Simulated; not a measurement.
# LaN3F: one candidate of a structure search, part 2 of 2

Aim: relax a trial structure of LaN3F and see where it ends.

DFT PBE, scalar-relativistic, plane waves, PAW. Earlier steps stand in the parts before.

**4. Summary of results**

This closing draws on all 2 parts. Changes of volume or cell count from the first structure of part 1.

```
                                                              quantity                                                                      value
                                symmetry at the end (tolerance 0.05 Å)                                                space group Pm-3m (No. 221)
                                                     conventional cell  a = 3.933 Å, b = 3.933 Å, c = 3.933 Å, α = 90.00°, β = 90.00°, γ = 90.00°
                                                                volume                                                              12.16 Å³/atom
energy over the elements (uncorrected; H, N, O, F and Cl as molecules)                                                              +1.26 eV/atom
                                                       gap on the mesh                                                               none (metal)
```

The space group Pm-3m (No. 221) is kept, and the volume per atom grows by 2.3 % from the first guess. With a positive formation energy it can't be a ground state. No finished test with a distortion of lower symmetry is shown, so the end may be a saddle point. Spin-orbit coupling is left out for La. Spin polarisation is off in the runs that give these values; a magnetic solution could lie lower.

Wall-clock times with 5 atoms in the input, where recorded: PBE single point, 1.3 s; PBE cell relaxation, 29 s. They ran on one thread of Intel Xeon at 2.7 GHz. Launch command: `dft run input.yaml --threads 1 --pin off --max-ram 2560MiB --backend cpu --events-out ev --progress --plain --runs-dir out`. Each time covers all that its run computed. The hosts were shared, and the program was a development build.
